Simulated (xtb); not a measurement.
**GFN1-xTB run of CBrClF2 (SMILES FC(F)(Cl)Br)**

Aim: the electronic atomisation energy of CBrClF2 at GFN1-xTB, from 5 runs. 

The calculation is run with xtb 6.7.1.

11 further runs of the same task are left out: 11 set aside as unsound or not needed.

**The experiment to reproduce.**

From Active Thermochemical Tables, for the gas at 298.15 K: atomisation enthalpy 1550.98 kJ/mol.

The results are compared with them further down.

**1. The system as given**

CBrClF2 has 5 atoms, charge 0, and is taken as a singlet. SMILES: `FC(F)(Cl)Br`. The shape is that of a PBE0-D4/def2-TZVP optimisation.

Bond lengths: F1–C2 1.325 Å, C2–F3 1.325 Å, C2–Cl4 1.755 Å, C2–Br5 1.936 Å. Angles: F1–C2–F3 108.1°, F1–C2–Cl4 109.5°, F1–C2–Br5 109.1°, F3–C2–Cl4 109.5°, F3–C2–Br5 109.1°, Cl4–C2–Br5 111.6°.

**2. Energy and gradient at GFN1-xTB**

Contents of coord:

```
$coord
     -2.096651135272      0.046865207891      1.536536311933  f
     -0.037416577268     -0.164595145455      0.126800622962  c
      1.556378436242     -1.696029196852      1.304666916442  f
     -0.840550180234     -1.456222951637     -2.820038295779  cl
      1.512536790150      3.130898243280     -0.226200217118  br
$end
```

Run with:

```bash
$ xtb coord --gfn 1 --grad > xtb.out
```

Standard output:

```text
* xtb version 6.7.1
[...]
          :  # basis functions                  32          :
[...]
          :  # electrons                        32          :
[...]
          :  Hamiltonian                  GFN1-xTB          :
[...]
          :  net charge                          0          :
          :  unpaired electrons                  0          :
[...]
   *** convergence criteria satisfied after 10 iterations ***
[...]
         ::                     SUMMARY                     ::
         :::::::::::::::::::::::::::::::::::::::::::::::::::::
         :: total energy             -20.529916458051 Eh    ::
         :: gradient norm              0.010374927737 Eh/a0 ::
         :: HOMO-LUMO gap              4.957773774853 eV    ::
         ::.................................................::
         :: SCC energy               -20.563826823051 Eh    ::
         :: -> electrostatic           0.043154667158 Eh    ::
         :: repulsion energy           0.035515991676 Eh    ::
         :: dispersion energy         -0.001605626675 Eh    ::
         :: halogen bond corr.         0.000000000000 Eh    ::
         :: add. restraining           0.000000000000 Eh    ::
         :: total charge               0.000000000000 e     ::
         :::::::::::::::::::::::::::::::::::::::::::::::::::::
[...]
        16        2.0000           -0.4757085             -12.9447 (HOMO)
        17                         -0.2935137              -7.9869 (LUMO)
[...]
          | TOTAL ENERGY              -20.529916458051 Eh   |
          | GRADIENT NORM               0.010374927737 Eh/α |
          | HOMO-LUMO GAP               4.957773774853 eV   |
           -------------------------------------------------
[...]
```

Standard error:

```text
normal termination of xtb
```

It took 0.034 s on 1 thread of Intel Xeon Platinum 8375C at 2.90GHz (Ice Lake), shared host.

**3. The Br atom: a single-point energy at GFN1-xTB**

Contents of in.coord:

```
$coord angs
     0.0000000     0.0000000     0.0000000  Br
$end
```

Run the same way, it converges to -3.81804 Eh (log not shown).

**4. The C atom: a single-point energy at GFN1-xTB**

Contents of .CHRG:

```
0
```

Contents of .UHF:

```
2
```

Contents of mol.xyz:

```xyz
1

C      0.00000     0.00000     0.00000
```

Run the same way, it converges to -1.73932 Eh (log not shown).

**5. The Cl atom: a single-point energy at GFN1-xTB**

Contents of coord:

```
$coord angs
     0.0000000     0.0000000     0.0000000  Cl
$end
```

Run the same way, it converges to -4.16635 Eh (log not shown).

**6. The F atom: the energy at GFN1-xTB**

Contents of coord:

```
$coord angs
     0.0000000     0.0000000     0.0000000  F
$end
```

Run the same way, it converges to -4.99694 Eh (log not shown).

**7. Results**

At GFN1-xTB:

| quantity | value |
| --- | --- |
| molecule: total energy | -20.52992 Eh |
| molecule: dipole moment | 0.60 D |
| molecule: HOMO energy | -12.94 eV |
| molecule: LUMO energy | -7.99 eV |
| molecule: HOMO–LUMO gap | 4.96 eV |
| molecule: dispersion energy | -4.22 kJ/mol |
| molecule: largest force on an atom | 0.424 eV/Å |
| Br atom: total energy | -3.81804 Eh |
| Br atom: dipole moment | 0.00 D |
| Br atom: HOMO energy (partly filled) | -12.82 eV |
| Br atom: LUMO energy | -3.35 eV |
| C atom: total energy | -1.73932 Eh |
| C atom: dipole moment | 0.00 D |
| C atom: HOMO energy (partly filled) | -10.05 eV |
| C atom: LUMO energy | -10.05 eV |
| Cl atom: total energy | -4.16635 Eh |
| Cl atom: dipole moment | 0.00 D |
| Cl atom: HOMO energy (partly filled) | -12.88 eV |
| Cl atom: LUMO energy | -1.19 eV |
| F atom: total energy | -4.99694 Eh |
| F atom: dipole moment | 0.00 D |
| F atom: HOMO energy (partly filled) | -17.27 eV |
| electronic atomisation energy | 22.104 eV |

In words: The method runs without spin polarisation, so open shells lack the exchange term that lowers high spin: such energies come out too high. The largest force (molecule) is 0.42 eV/Å: the shape isn't a stationary point for this species at this level. Taking the molecule apart into free atoms costs 22.10 eV (2133 kJ/mol), before zero-point energy and without spin-orbit coupling. With the thermal term of GFN2-xTB and the atoms' spin-orbit lowering this is an atomisation enthalpy of 2097 kJ/mol at 298 K; the measured one is 1551 kJ/mol (Active Thermochemical Tables), an error of +546 kJ/mol. Tight-binding and semi-empirical models aren't fitted to free atoms, so this value can be far from the true one.
